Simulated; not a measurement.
# HfC: what a guessed cell relaxes into, part 2 of 3

The task: take a trial cell of HfC to zero force and stress.

DFT PBE, scalar-relativistic, plane waves, PAW.

### Step 4. Another rough relaxation

The end of the coarse run is made exact in the group found at a tolerance of 0.06 Å and reduced to its primitive cell.

The input, input.yaml:

```yaml
crystal:
  lattice:
    - [1.6569347814, -2.6144767097, 0.0]
    - [1.6569347814, 2.6144767097, 0.0]
    - [0.0, 0.0, 3.1238259163]
  atoms:
    - { symbol: Hf, position: [0.5, 0.5, 0.5] }
    - { symbol: C, position: [0.0, 0.0, 0.0] }
basis:
  ecutwfc: 420
kpoints:
  mp_grid: { grid: [6, 6, 6] }
hamiltonian:
  xc: pbe
scf:
  occupations: { method: gaussian, width: 0.1 }
  lower_state_search: "off"
output:
  forces: true
  stress: true
  eigenvalues: true
relax:
  adjacent_minimum: "off"
  f_tol: 0.04
  max_steps: 70
  cell: { stress_tol: 0.4 }
```

On the command line:

```sh
$ dft run input.yaml --threads 1 --pin off --max-ram 2560MiB --backend cpu --events-out ev --progress --plain --runs-dir out
```

Standard output:

```text
Warning: RAYON_NUM_THREADS=1 ignored (pool sized by the plan → 1); use --threads N
Engine: dft, aarch64-unknown-linux-gnu
Pseudopotentials: kind: paw
Pseudopotential: Hf, paw, valence charge 26, recommended cutoff 420 eV (normal), Hf.paw
Pseudopotential: C, paw, valence charge 4, recommended cutoff 420 eV (normal), C.paw
Functional definition: PBE
  parameter kappa = 0.804
  parameter beta = 0.06672455060314922
  exchange = pbe_x(kappa = kappa, mu = beta*pi^2/3)
  correlation = pbe_c(beta = beta)
Crystal: 2 atoms, lattice volume = 27.065 Å³
Basis set: ecut = 420 eV, 543 PW (Γ), exchange–correlation on 48×48×48 points (8 copies of the dense FFT grid, shifted against one another)
Bands: 19, of which v1, the nominal top of the filled ones, is band 15 counted from 1 (14 counted from 0)
Symmetry: 8 space group operations
Space group: Cmmm (ITA 65), of the structure as read, at distance tolerance 3.0e-5 Å
k-points: 52 of 216
Non-local potential: Hf, projectors of the file, l = 0: 3, l = 1: 2, l = 2: 2, l = 3: 3
Non-local potential: C, projectors of the file, l = 0: 2, l = 1: 2, l = 2: 1
PAW form: soft (Blöchl's): semilocal exchange-correlation on the pseudo side does not see the compensation charge
PAW one-centre angular grid: Hf, 590 points (default); XC on 64 Gauss nodes
PAW one-centre angular grid: C, 110 points (default); XC on 64 Gauss nodes
Initial density: superposition of atomic densities (neutral atoms: chi_scale 0, normalization atom), corrected by the library's trained network
Initial wavefunctions: pseudopotential atomic-orbital guess
Functional: x = pbe(κ = 0.804, μ = 0.2195149727645171), c = pbe(β = 0.06672455060314922)
SCF iter   1: F=—  HF=-15972.309368 eV  |F-HF|=—  |Δ(HF+E_count)|=         —  Δρ=4.84e-3  dr2=4.87e-3  ethr=1.77e-3  ⟨swp⟩=4.3  Hψ=3916  notcnv=0
preconditioner: auto → none  [insulator: Δε(μ)=0.134 eV  Ē_g=17.344 eV  σ=0.100 eV  W_gap=0.66  n_scr=8 (ndim 8)  ℏωp=37.8 eV  f_vac=0.000  D(μ)=0.39/eV (n_scr^D=0)  ε∞_Penn≈5.7]
SCF iter   2: F=—  HF=-15972.308113 eV  |F-HF|=—  |Δ(HF+E_count)|=   1.25e-3  Δρ=2.08e-3  dr2=7.99e-4  ethr=1.62e-5  ⟨swp⟩=1.9  Hψ=1552  notcnv=0
SCF iter   3: F=—  HF=-15972.308046 eV  |F-HF|=—  |Δ(HF+E_count)|=   6.71e-5  Δρ=2.58e-4  dr2=6.53e-6  ethr=2.66e-6  ⟨swp⟩=2.0  Hψ=1246  notcnv=0
SCF iter   4: F=—  HF=-15972.308044 eV  |F-HF|=—  |Δ(HF+E_count)|=   2.49e-6  Δρ=5.78e-5  dr2=3.64e-7  ethr=2.18e-8  ⟨swp⟩=2.2  Hψ=1661  notcnv=0
iter 5 did not close the SCF: its close was put off for the readings that it lacked (scf_convergence_deferred on its scf_iter line)
SCF iter   5: F=-15972.308044 eV  HF=-15972.308044 eV  |F-HF|=1.30e-9  |Δ(HF+E_count)|=   3.89e-7  Δρ=3.71e-6  dr2=1.66e-9  ethr=1.21e-9  ⟨swp⟩=2.0  Hψ=1297  notcnv=0
SCF iter   6: F=-15972.308044 eV  HF=-15972.308044 eV  |F-HF|=3.33e-9  |Δ(HF+E_count)|=   1.05e-9  Δρ=1.96e-6  dr2=7.12e-10  ethr=5.54e-12  ⟨swp⟩=2.4  Hψ=3635  notcnv=0
SCF 1 converged in 6 iterations: F = -15972.308044 eV  dr2 = 7.12e-10
relax step   1: F+E_penalty+E_count = -15972.30804406 eV  Δ(F+E_penalty+E_count) = +0.000e0 eV  max|allowed force component| = 6.311e-30 eV/Å  Δτ_max = 0.0000 Å  P = +0.280 GPa  Ω = 27.065 Å³  (6 SCF iters, dr2 threshold 1.00e-7 eV, accepted)
Crystal: 2 atoms, lattice volume = 27.230 Å³
Initial density: handed on by an earlier stage of this run
Initial wavefunctions: those handed on with the density
iter 1 solved again at ethr=6.73e-6 eV; its pass at ethr=3.10e-3 eV (dr2=2.02e-3 eV) is discarded
SCF iter   1: F=—  HF=-15972.301722 eV  |F-HF|=—  |Δ(HF+E_count)|=         —  Δρ=2.26e-3  dr2=1.92e-3  ethr=6.73e-6  ⟨swp⟩=1.6  Hψ=6054  notcnv=0
preconditioner: auto → none  [insulator: Δε(μ)=0.201 eV  Ē_g=17.326 eV  σ=0.100 eV  W_gap=0.82  n_scr=8 (ndim 8)  ℏωp=37.7 eV  f_vac=0.000  D(μ)=0.32/eV (n_scr^D=0)  ε∞_Penn≈5.7]
SCF iter   2: F=—  HF=-15972.301222 eV  |F-HF|=—  |Δ(HF+E_count)|=   5.00e-4  Δρ=7.65e-4  dr2=1.38e-4  ethr=6.40e-6  ⟨swp⟩=2.0  Hψ=1169  notcnv=0
SCF iter   3: F=—  HF=-15972.301187 eV  |F-HF|=—  |Δ(HF+E_count)|=   3.48e-5  Δρ=2.05e-4  dr2=3.50e-6  ethr=4.61e-7  ⟨swp⟩=2.1  Hψ=1605  notcnv=0
SCF iter   4: F=—  HF=-15972.301185 eV  |F-HF|=—  |Δ(HF+E_count)|=   1.55e-6  Δρ=9.68e-5  dr2=8.81e-7  ethr=1.17e-8  ⟨swp⟩=2.1  Hψ=1761  notcnv=0
iter 5 did not close the SCF: its close was put off for the readings that it lacked (scf_convergence_deferred on its scf_iter line)
SCF iter   5: F=-15972.301186 eV  HF=-15972.301186 eV  |F-HF|=1.79e-9  |Δ(HF+E_count)|=   3.44e-7  Δρ=2.12e-5  dr2=4.04e-8  ethr=2.94e-9  ⟨swp⟩=3.0  Hψ=1722  notcnv=0
SCF iter   6: F=-15972.301186 eV  HF=-15972.301186 eV  |F-HF|=6.49e-10  |Δ(HF+E_count)|=   1.76e-8  Δρ=3.48e-6  dr2=1.01e-9  ethr=1.35e-10  ⟨swp⟩=3.0  Hψ=3744  notcnv=0
SCF 2 converged in 6 iterations: F = -15972.301186 eV  dr2 = 1.01e-9
relax step   2: F+E_penalty+E_count = -15972.30118577 eV  Δ(F+E_penalty+E_count) = +6.858e-3 eV  max|allowed force component| = 6.705e-30 eV/Å  Δτ_max = 0.0000 Å  P = -0.377 GPa  Ω = 27.230 Å³  energy of the carried Pulay correction = -2.015e-4 eV  (6 SCF iters, dr2 threshold 2.00e-7 eV, rejected (line search))
Crystal: 2 atoms, lattice volume = 27.105 Å³
iter 1 solved again at ethr=4.34e-6 eV; its pass at ethr=3.10e-3 eV (dr2=1.30e-3 eV) is discarded
SCF iter   1: F=—  HF=-15972.309088 eV  |F-HF|=—  |Δ(HF+E_count)|=         —  Δρ=1.87e-3  dr2=1.38e-3  ethr=4.34e-6  ⟨swp⟩=1.9  Hψ=5595  notcnv=0
preconditioner: auto → none  [insulator: Δε(μ)=0.126 eV  Ē_g=17.335 eV  σ=0.100 eV  W_gap=0.63  n_scr=8 (ndim 8)  ℏωp=37.7 eV  f_vac=0.000  D(μ)=0.38/eV (n_scr^D=0)  ε∞_Penn≈5.7]
SCF iter   2: F=—  HF=-15972.308753 eV  |F-HF|=—  |Δ(HF+E_count)|=   3.35e-4  Δρ=5.93e-4  dr2=8.43e-5  ethr=4.34e-6  ⟨swp⟩=2.0  Hψ=1144  notcnv=0
SCF iter   3: F=—  HF=-15972.308732 eV  |F-HF|=—  |Δ(HF+E_count)|=   2.05e-5  Δρ=1.60e-4  dr2=2.10e-6  ethr=2.81e-7  ⟨swp⟩=2.0  Hψ=1174  notcnv=0
SCF iter   4: F=—  HF=-15972.308727 eV  |F-HF|=—  |Δ(HF+E_count)|=   5.52e-6  Δρ=5.15e-5  dr2=3.85e-7  ethr=7.01e-9  ⟨swp⟩=2.0  Hψ=1739  notcnv=0
SCF iter   5: F=—  HF=-15972.308726 eV  |F-HF|=—  |Δ(HF+E_count)|=   3.72e-7  Δρ=1.06e-5  dr2=1.70e-8  ethr=1.28e-9  ⟨swp⟩=2.0  Hψ=1765  notcnv=0
SCF iter   6: F=—  HF=-15972.308726 eV  |F-HF|=—  |Δ(HF+E_count)|=   4.66e-9  Δρ=2.05e-6  dr2=1.17e-9  ethr=4.27e-12  ⟨swp⟩=5.0  Hψ=4058  notcnv=0
SCF iter   7: F=-15972.308726 eV  HF=-15972.308726 eV  |F-HF|=2.16e-10  |Δ(HF+E_count)|=  5.95e-10  Δρ=6.98e-7  dr2=1.07e-10  ethr=3.89e-12  ⟨swp⟩=4.0  Hψ=3452  notcnv=0
SCF 3 converged in 7 iterations: F = -15972.308726 eV  dr2 = 1.07e-10
relax step   3: F+E_penalty+E_count = -15972.30872648 eV  Δ(F+E_penalty+E_count) = -6.824e-4 eV  max|allowed force component| = 6.311e-30 eV/Å  Δτ_max = 0.0000 Å  P = -0.020 GPa  Ω = 27.105 Å³  energy of the carried Pulay correction = -5.708e-5 eV  (7 SCF iters, accepted)
Initial wavefunctions: pseudopotential atomic-orbital guess (no wavefunctions were taken with the density)
iter 1 solved again at ethr=1.64e-8 eV; its pass at ethr=3.10e-3 eV (dr2=4.92e-6 eV) is discarded
SCF iter   1: F=—  HF=-15972.308815 eV  |F-HF|=—  |Δ(HF+E_count)|=         —  Δρ=1.67e-5  dr2=8.42e-9  ethr=1.64e-8  ⟨swp⟩=3.2  Hψ=6906  notcnv=0
preconditioner: auto → none  [insulator: Δε(μ)=0.154 eV  Ē_g=17.334 eV  σ=0.100 eV  W_gap=0.72  n_scr=8 (ndim 8)  ℏωp=37.7 eV  f_vac=0.000  D(μ)=0.35/eV (n_scr^D=0)  ε∞_Penn≈5.7]
SCF iter   2: F=—  HF=-15972.308813 eV  |F-HF|=—  |Δ(HF+E_count)|=   2.38e-6  Δρ=8.59e-6  dr2=2.37e-9  ethr=2.81e-11  ⟨swp⟩=2.1  Hψ=1776  notcnv=0
iter 3 did not close the SCF: its close was put off for the readings that it lacked (scf_convergence_deferred on its scf_iter line)
SCF iter   3: F=-15972.308813 eV  HF=-15972.308813 eV  |F-HF|=2.77e-9  |Δ(HF+E_count)|=   1.01e-8  Δρ=3.93e-6  dr2=4.17e-10  ethr=7.88e-12  ⟨swp⟩=2.0  Hψ=1700  notcnv=0
iter 4 did not close the SCF: its close was put off for the readings that it lacked (scf_convergence_deferred on its scf_iter line)
SCF iter   4: F=-15972.308813 eV  HF=-15972.308813 eV  |F-HF|=1.46e-11  |Δ(HF+E_count)|=   2.92e-9  Δρ=3.81e-7  dr2=8.01e-12  ethr=1.39e-12  ⟨swp⟩=2.0  Hψ=1589  notcnv=0
iter 5 did not close the SCF: its close was put off for the readings that it lacked (scf_convergence_deferred on its scf_iter line)
SCF iter   5: F=-15972.308813 eV  HF=-15972.308813 eV  |F-HF|=0.00e0  |Δ(HF+E_count)|=  2.18e-11  Δρ=3.73e-8  dr2=1.24e-13  ethr=1.00e-12  ⟨swp⟩=1.0  Hψ=988  notcnv=0
iter 6 did not close the SCF: its close was put off for the readings that it lacked (scf_convergence_deferred on its scf_iter line)
SCF iter   6: F=-15972.308813 eV  HF=-15972.308813 eV  |F-HF|=1.82e-12  |Δ(HF+E_count)|=  3.64e-12  Δρ=1.12e-8  dr2=1.64e-14  ethr=1.00e-12  ⟨swp⟩=1.0  Hψ=988  notcnv=0
SCF iter   7: F=-15972.308813 eV  HF=-15972.308813 eV  |F-HF|=0.00e0  |Δ(HF+E_count)|=  3.64e-12  Δρ=2.96e-9  dr2=2.50e-15  ethr=1.00e-12  ⟨swp⟩=1.2  Hψ=2221  notcnv=0
SCF 4 converged in 7 iterations: F = -15972.308813 eV  dr2 = 2.50e-15
relax step   4: F+E_penalty+E_count = -15972.30881268 eV  Δ(F+E_penalty+E_count) = -8.620e-5 eV  max|allowed force component| = 6.311e-30 eV/Å  Δτ_max = 0.0000 Å  P = -0.018 GPa  Ω = 27.105 Å³  stress off target by 9.40e-2 GPa  SCF on the basis re-selected at this cell (its energy is not comparable with the rows above)  (7 SCF iters)
basis re-selected at this cell: Δ(F+E_penalty+E_count) = -8.620e-5 eV, ΔP = +0.002 GPa vs the last step (what re-selecting the basis moved, of the pressure what is left beyond the Pulay correction that the steps carried, after the strain that the cell walked since its last selection, with what the two solves' SCF thresholds leave and, on support functions, any second-order correction that the steps lacked; it is no measure of the basis error at this ecutwfc). This SCF's stress stands 9.40e-2 GPa from its target on what of the cell is left free (relax.cell.stress_tol is 4.00e-1 GPa) and its largest allowed force component is 6.31e-30 eV/Å (relax.f_tol is 4.00e-2 eV/Å): within both
SCF converged after 7 iterations
Free energy (F): -15972.308813 eV
Harris-Foulkes:  -15972.308813 eV  (|F-HF|=0.00e0)
Internal energy: -15972.307055 eV  (E = F + TS)
E sigma→0 (E₀):  -15972.307934 eV
Entropy (-TS):   -0.001758 eV (-0.879 meV/atom)
Fermi energy:    18.782205 eV
--- Per-component energies (eV) ---
  E_band       = 62.585566
  E_kinetic    = 509.323185
  E_local      = -5278.550753  (includes V_loc(G=0)·N_el)
  E_nonlocal   = -1216.733421
  E_hartree    = 2478.897282
  E_xc         = -347.968992
  E_vxc        = -325.632883  (∫ρ·V_xc dr)
  E_paw        = -7026.467836  (= ΣΔE_a)
  E_vpaw       = 1416.384866  (= ΣTr[D̂ρ^β])
  E_aug_tail   = 0.000004  (compensation charges beyond the density's cutoff)
  E_ewald      = -5090.806524
  E_smearing   = -0.001758  (= −TS)
  E_closure    = 0.000000  (closes the sum)
  Σ components = -15972.308813   (vs F -15972.308813, Δ=0.00e0)
--- Forces (eV/Å), atoms counted from 1 ---
  atom   1  Hf     0.00000000     0.00000000     0.00000000
  atom   2  C      0.00000000     0.00000000     0.00000000
  max |Σ_I F_I| component: 1.26e-29 eV/Å
--- Stress (GPa, compression-positive) ---
        0.093994       0.000000       0.000000
        0.000000      -0.083349       0.000000
        0.000000       0.000000      -0.064514
  P = ⅓ Tr σ = -0.0180 GPa (-0.180 kbar)
--- Band table (eV; the first three rows and the last of 52) ---
  k-point 0: bands = ["-42.7717", "-11.3554", "-11.1680", "-11.1477", "6.5404", "7.2126", "7.2699", "7.3081", "7.3088", "7.3211", "7.4054", "7.4099", "17.0090", "19.2017", "19.2136", "19.6724", "19.8538", "20.0786", "23.6407"]
  k-point 1: bands = ["-42.7650", "-11.3451", "-11.3227", "-11.1293", "7.0016", "7.2159", "7.2834", "7.3113", "7.3154", "7.3174", "7.4169", "7.4368", "15.9702", "18.4103", "19.2873", "19.3879", "20.2088", "20.5225", "23.9832"]
  k-point 2: bands = ["-42.7515", "-11.6194", "-11.3246", "-11.0922", "7.2224", "7.2273", "7.3100", "7.3162", "7.3278", "7.3293", "7.4435", "8.4537", "13.7968", "16.8090", "19.6719", "19.7729", "20.4460", "22.8914", "22.9928"]
  k-point 51: bands = ["-42.6898", "-12.0076", "-11.5994", "-11.2945", "7.1818", "7.2430", "7.2798", "7.3160", "7.3442", "7.3620", "7.4563", "11.2481", "13.4878", "13.5772", "14.9909", "22.8293", "25.5956", "25.6657", "25.8313"]
--- Relaxed structure (3 steps of the walk, 2 accepted, 1 SCFs on fresh bases) ---
  F+E_penalty+E_count = -15972.30881268 eV   max|allowed force component| = 6.311e-30 eV/Å   (the final SCF, on the basis selected at the relaxed cell)
  cell:  # Å, volume = 27.1050 Å³
    - [1.6625860393151792, -2.6166198506883154, 0.0]
    - [1.6625860393151792, 2.6166198506883154, 0.0]
    - [0.0, 0.0, 3.11526759770058]
  atoms:
    - { symbol: Hf, position: [0.5, 0.5, 0.5] }
    - { symbol: C, position: [0.0, 0.0, 0.0] }
```

Wall time 7.8 s (1 thread of Arm Neoverse V1, shared host); peak memory 0.31 GiB.

Relaxation path:

| step | energy from step 1 (eV/cell) | largest force component (eV/Å) | pressure (GPa) | volume (Å³) |
| --- | --- | --- | --- | --- |
| 1 | 0.0000 | 0.0000 | 0.28 | 27.06 |
| 2 | 0.0069 | 0.0000 | -0.38 | 27.23 |
| 3 | -0.0007 | 0.0000 | -0.02 | 27.11 |
| 4 | -0.0008 | 0.0000 | -0.02 | 27.11 |

Step 1 is the start. Step 4 repeats the geometry before it on a plane-wave basis chosen anew for that cell, so its energy need not be comparable with the rows above. Step 2 was tried and not accepted.

Lengths and angles in the start's conventional setting:

|  | before | after | change |
| --- | --- | --- | --- |
| a (Å) | 3.314 | 3.325 | +0.3 % |
| b (Å) | 5.229 | 5.233 | +0.1 % |
| c (Å) | 3.124 | 3.115 | -0.3 % |
| volume (Å³/atom) | 13.53 | 13.55 | +0.1 % |
| shortest distance (Å) | 2.277 | 2.278 | +0.1 % |
| space group (0.01 Å) | Cmmm | Cmmm | same |

Forces and stress were held to the start's 8 operations: a distortion of lower symmetry was not tested.

[end of part 2 of 3]
